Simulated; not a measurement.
**C13H10: single points with varied inputs**

Aim: run C13H10 under a spread of inputs, and see what each costs and gives.

Method: the settings change from run to run; program: unnamed code, Gaussian basis.

## Step 1: The geometry

The geometry comes from an earlier relaxation with PBE0-D4 in a triple-zeta def2 set; it is a stationary point, not always the lowest conformer.

SMILES `c1ccc2c(c1)Cc1ccccc1-2`, 23 atoms, charge 0, spin multiplicity 1.

Atoms are counted from 1 here; the program's logs count them from 0.

Bond lengths: C1–C2 1.391 Å, C1–C6 1.390 Å, C1–H14 1.084 Å, C2–C3 1.387 Å, C2–H15 1.084 Å, C3–C4 1.388 Å, C3–H16 1.084 Å, C4–C5 1.401 Å, C4–C13 1.459 Å, C5–C6 1.382 Å, C5–C7 1.502 Å, C6–H17 1.085 Å, C7–C8 1.502 Å, C7–H18 1.096 Å, C7–H19 1.096 Å, C8–C9 1.382 Å, C8–C13 1.401 Å, C9–C10 1.390 Å and more. Angles: C2–C1–C6 120.6°, C2–C1–H14 119.6°, C6–C1–H14 119.8°, C1–C2–C3 120.7°, C1–C2–H15 119.6°, C3–C2–H15 119.8°, C2–C3–C4 118.8°, C2–C3–H16 120.4°, C4–C3–H16 120.9°, C3–C4–C5 120.5°, C3–C4–C13 131.0°, C5–C4–C13 108.5°, C4–C5–C6 120.4°, C4–C5–C7 110.1°, C6–C5–C7 129.5°, C1–C6–C5 119.0°, C1–C6–H17 120.2°, C5–C6–H17 120.8° and more.

## Step 2: CAM-B3LYP/def2-SVP

This run has D3(BJ) dispersion.

The input, in.yaml:

```yaml
crystal:
  periodic: [false, false, false]
  atoms:
    - {symbol: C, position_ang: [-3.057560, -1.206848, -1.018142]}
    - {symbol: C, position_ang: [-2.084702, -2.187867, -1.176541]}
    - {symbol: C, position_ang: [-0.764875, -1.937243, -0.832641]}
    - {symbol: C, position_ang: [-0.431474, -0.688728, -0.326979]}
    - {symbol: C, position_ang: [-1.411401, 0.299199, -0.167573]}
    - {symbol: C, position_ang: [-2.725152, 0.044075, -0.511911]}
    - {symbol: C, position_ang: [-0.795973, 1.549320, 0.393240]}
    - {symbol: C, position_ang: [0.650615, 1.172855, 0.540612]}
    - {symbol: C, position_ang: [1.710879, 1.923576, 1.011630]}
    - {symbol: C, position_ang: [2.975864, 1.349472, 1.053938]}
    - {symbol: C, position_ang: [3.173675, 0.040095, 0.629269]}
    - {symbol: C, position_ang: [2.113288, -0.717760, 0.155713]}
    - {symbol: C, position_ang: [0.849634, -0.145926, 0.112972]}
    - {symbol: H, position_ang: [-4.084236, -1.420772, -1.292298]}
    - {symbol: H, position_ang: [-2.362476, -3.157841, -1.572961]}
    - {symbol: H, position_ang: [-0.010440, -2.706016, -0.958261]}
    - {symbol: H, position_ang: [-3.489212, 0.804849, -0.390934]}
    - {symbol: H, position_ang: [-0.928447, 2.405476, -0.277373]}
    - {symbol: H, position_ang: [-1.244344, 1.829991, 1.352642]}
    - {symbol: H, position_ang: [1.563667, 2.945687, 1.344523]}
    - {symbol: H, position_ang: [3.816626, 1.926755, 1.421161]}
    - {symbol: H, position_ang: [4.167452, -0.391119, 0.669497]}
    - {symbol: H, position_ang: [2.273390, -1.738332, -0.174080]}
basis:
  gaussian: {orbitals: def2-SVP}
hamiltonian: {xc: {name: CAM-B3LYP}, dispersion: d3bj}
output: {forces: true}
```

Started as:

```sh
> dft run in.yaml --threads 4 --pin off --events-out ev --progress --plain --max-ram 66560MiB --backend cpu
```

Log (excerpt; [...] marks lines left out):

```text
Functional definition: CAM-B3LYP
  name "CAM-B3LYP"
  cite "Yanai, Tew & Handy, Chem. Phys. Lett. 393, 51 (2004) doi:10.1016/j.cplett.2004.06.011"
  cite "Iikura, Tsuneda, Yanai & Hirao, J. Chem. Phys. 115, 3540 (2001) doi:10.1063/1.1383587"
  cite "Becke, Phys. Rev. A 38, 3098 (1988) doi:10.1103/PhysRevA.38.3098"
  cite "Lee, Yang & Parr, Phys. Rev. B 37, 785 (1988) doi:10.1103/PhysRevB.37.785"
  cite "Vosko, Wilk & Nusair, Can. J. Phys. 58, 1200 (1980) doi:10.1139/p80-159"
[...]
  # Exact exchange under (alpha + beta erf(omega r))/r, Becke's under what is left of 1/r.
[...]
2405 factors; integrals over basis functions are off by at most 1.5e-3 eV
588 factors; integrals over basis functions are off by at most 7.6e-6 eV
[...]
mean field -13626.62275890 eV, -500.7691499328 hartree, gradient 4.4e-5 eV, S^2 0.000000; 0 other end points of the search recorded, 0 dependent functions left out
[...]
reference -13626.62291262 eV, -500.7691555819 hartree; 44, 44 occupied and 188, 188 virtual orbitals, 2405 factors
Total energy: -13627.26117293 eV, -500.7926112157 hartree
Atom 0 at    -3.057560    -1.206848    -1.018142 Å, force     0.000840    -0.011288    -0.003996 eV/Å
Atom 1 at    -2.084702    -2.187867    -1.176541 Å, force    -0.044406    -0.012180    -0.012905 eV/Å
Atom 2 at    -0.764875    -1.937243    -0.832641 Å, force     0.027724     0.022521     0.013348 eV/Å
[...]
Atom 7 at     0.650615     1.172855     0.540612 Å, force    -0.042643     0.055968     0.011216 eV/Å
Atom 8 at     1.710879     1.923576     1.011630 Å, force     0.038042     0.017056     0.013383 eV/Å
Atom 9 at     2.975864     1.349472     1.053938 Å, force     0.009031    -0.007841    -0.001085 eV/Å
Atom 10 at     3.173675     0.040095     0.629269 Å, force     0.038868     0.023085     0.015715 eV/Å
Atom 11 at     2.113288    -0.717760     0.155713 Å, force    -0.036884    -0.004839    -0.008702 eV/Å
Atom 12 at     0.849634    -0.145926     0.112972 Å, force     0.145462    -0.008917     0.025102 eV/Å
Atom 13 at    -4.084236    -1.420772    -1.292298 Å, force    -0.279290    -0.057558    -0.074429 eV/Å
Atom 14 at    -2.362476    -3.157841    -1.572961 Å, force    -0.073094    -0.263050    -0.107095 eV/Å
Atom 15 at    -0.010440    -2.706016    -0.958261 Å, force     0.202100    -0.193640    -0.029301 eV/Å
Atom 16 at    -3.489212     0.804849    -0.390934 Å, force    -0.191453     0.201014     0.033954 eV/Å
Atom 17 at    -0.928447     2.405476    -0.277373 Å, force    -0.030862     0.196239    -0.151575 eV/Å
Atom 18 at    -1.244344     1.829991     1.352642 Å, force    -0.102798     0.065307     0.218091 eV/Å
Atom 19 at     1.563667     2.945687     1.344523 Å, force    -0.045584     0.262822     0.084029 eV/Å
Atom 20 at     3.816626     1.926755     1.421161 Å, force     0.228212     0.157486     0.099837 eV/Å
Atom 21 at     4.167452    -0.391119     0.669497 Å, force     0.268085    -0.118492     0.010033 eV/Å
Atom 22 at     2.273390    -1.738332    -0.174080 Å, force     0.032557    -0.265497    -0.087534 eV/Å
Dipole moment:    -0.049092     0.096033     0.024470 e Å
```

It took 7.5 s on 4 threads of AMD EPYC 7R13, shared host.

Largest force 0.295 eV/Å, dipole 0.53 D.

## Step 3: LC-wPBE/aug-pcseg-2

Set apart from the defaults: unrestricted orbitals, a grid of angular degree 23.

in.yaml: that of step 2 with these lines changed.

```diff
@@ -27,4 +27,5 @@
 basis:
-  gaussian: {orbitals: def2-SVP}
-hamiltonian: {xc: {name: CAM-B3LYP}, dispersion: d3bj}
+  gaussian: {orbitals: aug-pcseg-2, final_grid: {core_spheres: 8, valence_spheres: 7, degree: 23}}
+magnetization: {spin_polarized: true, initial_magnetization: 0}
+hamiltonian: {xc: {name: LC-wPBE}}
 output: {forces: true}
```

Started as:

```sh
> dft run in.yaml --threads 4 --pin off --events-out ev --progress --plain --max-ram 66560MiB --backend cuda --devices 0, --max-vram 37GiB
```

Log (excerpt; [...] marks lines left out):

```text
Functional definition: LC-wPBE
  name "LC-wPBE"
  cite "Vydrov & Scuseria, J. Chem. Phys. 125, 234109 (2006) doi:10.1063/1.2409292"
  cite "Heyd & Scuseria, J. Chem. Phys. 120, 7274 (2004) doi:10.1063/1.1668634"
  cite "Ernzerhof & Perdew, J. Chem. Phys. 109, 3313 (1998) doi:10.1063/1.476928"
  cite "Perdew, Burke & Ernzerhof, Phys. Rev. Lett. 77, 3865 (1996) doi:10.1103/PhysRevLett.77.3865"
  parent pbe
[...]
3230 factors; their error is unknown
1742 factors; integrals over basis functions are off by at most 3.8e-5 eV
[...]
mean field -13638.96034140 eV, -501.2225477272 hartree, gradient 4.1e-5 eV, S^2 0.000000; 1 other end points of the search recorded, 15 dependent functions left out
[...]
reference -13638.96034142 eV, -501.2225477277 hartree; 44, 44 occupied and 769, 769 virtual orbitals, 3230 factors
Total energy: -13638.96034142 eV, -501.2225477277 hartree
[...]
Atom 13 at    -4.084236    -1.420772    -1.292298 Å, force     0.037338     0.007399     0.009766 eV/Å
Atom 14 at    -2.362476    -3.157841    -1.572961 Å, force     0.009894     0.036457     0.014777 eV/Å
Atom 15 at    -0.010440    -2.706016    -0.958261 Å, force    -0.035001     0.028043     0.003138 eV/Å
Atom 16 at    -3.489212     0.804849    -0.390934 Å, force     0.030677    -0.032003    -0.005399 eV/Å
Atom 17 at    -0.928447     2.405476    -0.277373 Å, force     0.026200    -0.099532     0.047203 eV/Å
Atom 18 at    -1.244344     1.829991     1.352642 Å, force     0.051694    -0.052970    -0.085876 eV/Å
Atom 19 at     1.563667     2.945687     1.344523 Å, force     0.007162    -0.041956    -0.013517 eV/Å
Atom 20 at     3.816626     1.926755     1.421161 Å, force    -0.030226    -0.021205    -0.013476 eV/Å
Atom 21 at     4.167452    -0.391119     0.669497 Å, force    -0.036982     0.016596    -0.001353 eV/Å
Atom 22 at     2.273390    -1.738332    -0.174080 Å, force    -0.001019     0.042415     0.014818 eV/Å
Dipole moment:    -0.051217     0.100180     0.025540 e Å
```

It took 33 s on 1 × H100 (card shared with other runs) with 4 threads of AMD EPYC 7R13, shared host; peak host memory 2.7 GiB.

Largest force 0.517 eV/Å, dipole 0.55 D, ⟨S²⟩ 0.000.

## Step 4: BLYP/def2-TZVPP

Options: unrestricted orbitals, atoms shaken by 0.03 Å, a grid of angular degree 23.

The input, in.yaml:

```yaml
crystal:
  periodic: [false, false, false]
  atoms:
    - {symbol: C, position_ang: [-3.102245, -1.195172, -1.045574]}
    - {symbol: C, position_ang: [-2.122180, -2.236722, -1.193984]}
    - {symbol: C, position_ang: [-0.807456, -1.886001, -0.814283]}
    - {symbol: C, position_ang: [-0.422525, -0.694500, -0.309622]}
    - {symbol: C, position_ang: [-1.462952, 0.295575, -0.153446]}
    - {symbol: C, position_ang: [-2.654630, 0.078250, -0.519529]}
    - {symbol: C, position_ang: [-0.810915, 1.593929, 0.387321]}
    - {symbol: C, position_ang: [0.587483, 1.174144, 0.565475]}
    - {symbol: C, position_ang: [1.691494, 1.940258, 1.005212]}
    - {symbol: C, position_ang: [3.037209, 1.351273, 1.007967]}
    - {symbol: C, position_ang: [3.172025, 0.045677, 0.605869]}
    - {symbol: C, position_ang: [2.146145, -0.694609, 0.164458]}
    - {symbol: C, position_ang: [0.829387, -0.128852, 0.056673]}
    - {symbol: H, position_ang: [-4.045304, -1.454057, -1.263574]}
    - {symbol: H, position_ang: [-2.304085, -3.120877, -1.571283]}
    - {symbol: H, position_ang: [-0.063626, -2.686189, -0.959698]}
    - {symbol: H, position_ang: [-3.505131, 0.867306, -0.378401]}
    - {symbol: H, position_ang: [-0.887142, 2.373162, -0.272804]}
    - {symbol: H, position_ang: [-1.253678, 1.819397, 1.402030]}
    - {symbol: H, position_ang: [1.567940, 2.934689, 1.358833]}
    - {symbol: H, position_ang: [3.818741, 1.928714, 1.429316]}
    - {symbol: H, position_ang: [4.175708, -0.415913, 0.626403]}
    - {symbol: H, position_ang: [2.274539, -1.750077, -0.195922]}
basis:
  gaussian: {orbitals: def2-TZVPP, final_grid: {core_spheres: 8, valence_spheres: 7, degree: 23}}
magnetization: {spin_polarized: true, initial_magnetization: 0}
hamiltonian: {xc: {name: BLYP}}
output: {forces: true}
```

Launched as before.

Log (excerpt; [...] marks lines left out):

```text
Functional definition: BLYP
  name "BLYP"
  cite "Becke, Phys. Rev. A 38, 3098 (1988) doi:10.1103/PhysRevA.38.3098"
  cite "Lee, Yang & Parr, Phys. Rev. B 37, 785 (1988) doi:10.1103/PhysRevB.37.785"
[...]
2930 factors; their error is unknown
[...]
mean field -13641.51654952 eV, -501.3164866429 hartree, gradient 6.4e-5 eV, S^2 0.000000; 0 other end points of the search recorded, 0 dependent functions left out
[...]
reference -13641.51705144 eV, -501.3165050882 hartree; 44, 44 occupied and 499, 499 virtual orbitals, 2930 factors
Total energy: -13641.51705144 eV, -501.3165050882 hartree
Atom 0 at    -3.102245    -1.195172    -1.045574 Å, force     4.929173    -0.384439     0.874884 eV/Å
Atom 1 at    -2.122180    -2.236722    -1.193984 Å, force     0.403168     6.830244     2.418628 eV/Å
Atom 2 at    -0.807456    -1.886001    -0.814283 Å, force     0.616744    -3.221949    -1.003042 eV/Å
[...]
Atom 13 at    -4.045304    -1.454057    -1.263574 Å, force    -3.627929    -0.268059    -0.790831 eV/Å
Atom 14 at    -2.304085    -3.120877    -1.571283 Å, force    -1.156755    -4.479596    -1.837096 eV/Å
Atom 15 at    -0.063626    -2.686189    -0.959698 Å, force     0.010830     0.272713     0.074012 eV/Å
Atom 16 at    -3.505131     0.867306    -0.378401 Å, force     1.511780    -1.122686    -0.261176 eV/Å
Atom 17 at    -0.887142     2.373162    -0.272804 Å, force    -0.514947     2.287091    -1.560445 eV/Å
Atom 18 at    -1.253678     1.819397     1.402030 Å, force     0.103105     0.275891    -0.894636 eV/Å
Atom 19 at     1.567940     2.934689     1.358833 Å, force    -0.140509     0.887922     0.301031 eV/Å
Atom 20 at     3.818741     1.928714     1.429316 Å, force     0.914219     0.448650     0.178220 eV/Å
Atom 21 at     4.175708    -0.415913     0.626403 Å, force    -0.339730     0.190559     0.072187 eV/Å
Atom 22 at     2.274539    -1.750077    -0.195922 Å, force     0.077569     0.924288     0.406406 eV/Å
Dipole moment:    -0.046522     0.079988     0.025550 e Å
```

Wall time 8.5 s (1 × H100 (card shared with other runs) with 4 threads of AMD EPYC 7R13, shared host).

Largest force 9.225 eV/Å, dipole 0.46 D, ⟨S²⟩ 0.000.

## Step 5: rPW86-PBE/aug-pcseg-2

Options: multiplicity 3, density fitting with cc-pVTZ-jkfit.

The input, in.yaml:

```yaml
crystal:
  periodic: [false, false, false]
  atoms:
    - {symbol: C, position_ang: [-3.057560, -1.206848, -1.018142]}
    - {symbol: C, position_ang: [-2.084702, -2.187867, -1.176541]}
    - {symbol: C, position_ang: [-0.764875, -1.937243, -0.832641]}
    - {symbol: C, position_ang: [-0.431474, -0.688728, -0.326979]}
    - {symbol: C, position_ang: [-1.411401, 0.299199, -0.167573]}
    - {symbol: C, position_ang: [-2.725152, 0.044075, -0.511911]}
    - {symbol: C, position_ang: [-0.795973, 1.549320, 0.393240]}
    - {symbol: C, position_ang: [0.650615, 1.172855, 0.540612]}
    - {symbol: C, position_ang: [1.710879, 1.923576, 1.011630]}
    - {symbol: C, position_ang: [2.975864, 1.349472, 1.053938]}
    - {symbol: C, position_ang: [3.173675, 0.040095, 0.629269]}
    - {symbol: C, position_ang: [2.113288, -0.717760, 0.155713]}
    - {symbol: C, position_ang: [0.849634, -0.145926, 0.112972]}
    - {symbol: H, position_ang: [-4.084236, -1.420772, -1.292298]}
    - {symbol: H, position_ang: [-2.362476, -3.157841, -1.572961]}
    - {symbol: H, position_ang: [-0.010440, -2.706016, -0.958261]}
    - {symbol: H, position_ang: [-3.489212, 0.804849, -0.390934]}
    - {symbol: H, position_ang: [-0.928447, 2.405476, -0.277373]}
    - {symbol: H, position_ang: [-1.244344, 1.829991, 1.352642]}
    - {symbol: H, position_ang: [1.563667, 2.945687, 1.344523]}
    - {symbol: H, position_ang: [3.816626, 1.926755, 1.421161]}
    - {symbol: H, position_ang: [4.167452, -0.391119, 0.669497]}
    - {symbol: H, position_ang: [2.273390, -1.738332, -0.174080]}
basis:
  gaussian: {orbitals: aug-pcseg-2, fitting: {mean_field: cc-pVTZ-jkfit}}
magnetization: {spin_polarized: true, initial_magnetization: 2}
hamiltonian: {xc: {name: rPW86-PBE}}
output: {forces: true}
```

Same command.

Log (excerpt; [...] marks lines left out):

```text
Functional definition: rPW86-PBE
  name "rPW86-PBE"
  cite "Murray, Lee & Langreth, J. Chem. Theory Comput. 5, 2754 (2009) doi:10.1021/ct900365q"
  cite "Perdew, Burke & Ernzerhof, Phys. Rev. Lett. 77, 3865 (1996) doi:10.1103/PhysRevLett.77.3865"
  parent pbe
[...]
1327 factors; integrals over basis functions are off by at most 7.8e-1 eV
[...]
mean field -13677.49172795 eV, -502.6385500653 hartree, gradient 2.1e-5 eV, S^2 2.012847; 8 other end points of the search recorded, 15 dependent functions left out
[...]
reference -13677.49199054 eV, -502.6385597153 hartree; 45, 43 occupied and 768, 770 virtual orbitals, 1327 factors
Total energy: -13677.49199054 eV, -502.6385597153 hartree
Atom 0 at    -3.057560    -1.206848    -1.018142 Å, force    -1.308649    -0.815476    -0.541389 eV/Å
Atom 1 at    -2.084702    -2.187867    -1.176541 Å, force     1.101194    -0.797116    -0.068515 eV/Å
[...]
Atom 13 at    -4.084236    -1.420772    -1.292298 Å, force    -0.086120    -0.035056    -0.029131 eV/Å
Atom 14 at    -2.362476    -3.157841    -1.572961 Å, force    -0.006548    -0.097838    -0.035850 eV/Å
Atom 15 at    -0.010440    -2.706016    -0.958261 Å, force     0.041002    -0.076600    -0.019165 eV/Å
Atom 16 at    -3.489212     0.804849    -0.390934 Å, force    -0.042570     0.083599     0.021284 eV/Å
Atom 17 at    -0.928447     2.405476    -0.277373 Å, force    -0.038211     0.111480    -0.025627 eV/Å
Atom 18 at    -1.244344     1.829991     1.352642 Å, force    -0.057623     0.076112     0.073241 eV/Å
Atom 19 at     1.563667     2.945687     1.344523 Å, force    -0.042804     0.083510     0.021163 eV/Å
Atom 20 at     3.816626     1.926755     1.421161 Å, force     0.084939     0.037439     0.029595 eV/Å
Atom 21 at     4.167452    -0.391119     0.669497 Å, force     0.086434    -0.058440    -0.003955 eV/Å
Atom 22 at     2.273390    -1.738332    -0.174080 Å, force     0.037985    -0.077896    -0.020226 eV/Å
Dipole moment:    -0.059440     0.116279     0.029628 e Å
```

Run time: 26 s. Hardware: 1 × H100 (card shared with other runs) with 4 threads of AMD EPYC 7R13, shared host; peak host memory 1.9 GiB.

Largest force 4.026 eV/Å, dipole 0.64 D, ⟨S²⟩ 2.013.

## Step 6: r2SCANh/cc-pVDZ

This run has charge +1, multiplicity 2, atoms shaken by 0.15 Å, a grid of angular degree 23.

The input, in.yaml:

```yaml
crystal:
  periodic: [false, false, false]
  atoms:
    - {symbol: C, position_ang: [-3.037116, -1.409496, -1.018216]}
    - {symbol: C, position_ang: [-2.118543, -2.291188, -1.243580]}
    - {symbol: C, position_ang: [-0.811901, -2.265280, -0.725225]}
    - {symbol: C, position_ang: [-0.668993, -0.540302, -0.237428]}
    - {symbol: C, position_ang: [-1.244528, 0.535988, -0.100257]}
    - {symbol: C, position_ang: [-2.509225, -0.025102, -0.679637]}
    - {symbol: C, position_ang: [-0.935604, 1.738128, 0.447051]}
    - {symbol: C, position_ang: [0.664526, 1.301376, 0.737772]}
    - {symbol: C, position_ang: [1.643408, 1.970130, 1.070708]}
    - {symbol: C, position_ang: [2.952117, 1.444890, 1.267163]}
    - {symbol: C, position_ang: [3.227954, -0.147692, 0.384226]}
    - {symbol: C, position_ang: [1.858357, -0.683903, 0.248182]}
    - {symbol: C, position_ang: [0.848560, -0.342744, -0.082893]}
    - {symbol: H, position_ang: [-3.731159, -1.493879, -1.571696]}
    - {symbol: H, position_ang: [-2.418755, -3.093856, -1.762316]}
    - {symbol: H, position_ang: [-0.035400, -2.418246, -0.961314]}
    - {symbol: H, position_ang: [-3.341973, 0.802891, -0.681949]}
    - {symbol: H, position_ang: [-0.946556, 2.345859, -0.110217]}
    - {symbol: H, position_ang: [-1.357816, 1.646993, 1.457021]}
    - {symbol: H, position_ang: [1.744867, 3.118603, 1.170865]}
    - {symbol: H, position_ang: [3.896828, 2.004382, 1.333295]}
    - {symbol: H, position_ang: [4.109712, -0.526754, 0.809255]}
    - {symbol: H, position_ang: [2.470505, -1.782236, -0.266014]}
basis:
  gaussian: {orbitals: cc-pVDZ, final_grid: {core_spheres: 8, valence_spheres: 7, degree: 23}}
total_charge: 1
magnetization: {spin_polarized: true, initial_magnetization: 1}
hamiltonian: {xc: {name: r2SCANh}}
```

Started as:

```sh
> dft run in.yaml --threads 4 --pin off --events-out ev --progress --plain --max-ram 66560MiB --backend cpu
```

Log (excerpt; [...] marks lines left out):

```text
Functional definition: r2SCANh
  name "r2SCANh"
  cite "Bursch, Neugebauer, Ehlert & Grimme, J. Chem. Phys. 156, 134105 (2022) doi:10.1063/5.0086040"
  cite "Furness, Kaplan, Ning, Perdew & Sun, J. Phys. Chem. Lett. 11, 8208 (2020) doi:10.1021/acs.jpclett.0c02405"
  cite "Furness, Kaplan, Ning, Perdew & Sun, J. Phys. Chem. Lett. 11, 9248 (2020) doi:10.1021/acs.jpclett.0c03077"
  parent r2scan
[...]
2150 factors; integrals over basis functions are off by at most 1.2e-3 eV
[...]
mean field -13605.94606985 eV, -500.0092956254 hartree, gradient 6.5e-6 eV, S^2 1.244092; 11 other end points of the search recorded, 0 dependent functions left out
reference -13605.94608605 eV, -500.0092962207 hartree; 44, 43 occupied and 188, 189 virtual orbitals, 2150 factors
Total energy: -13605.94608605 eV, -500.0092962207 hartree
```

Run time: 76 s. Hardware: 4 threads of AMD EPYC 7R13, shared host.

⟨S²⟩ 1.244. The spin excess of 0.49 shows a contaminated determinant.

[end of part 1 of 2]
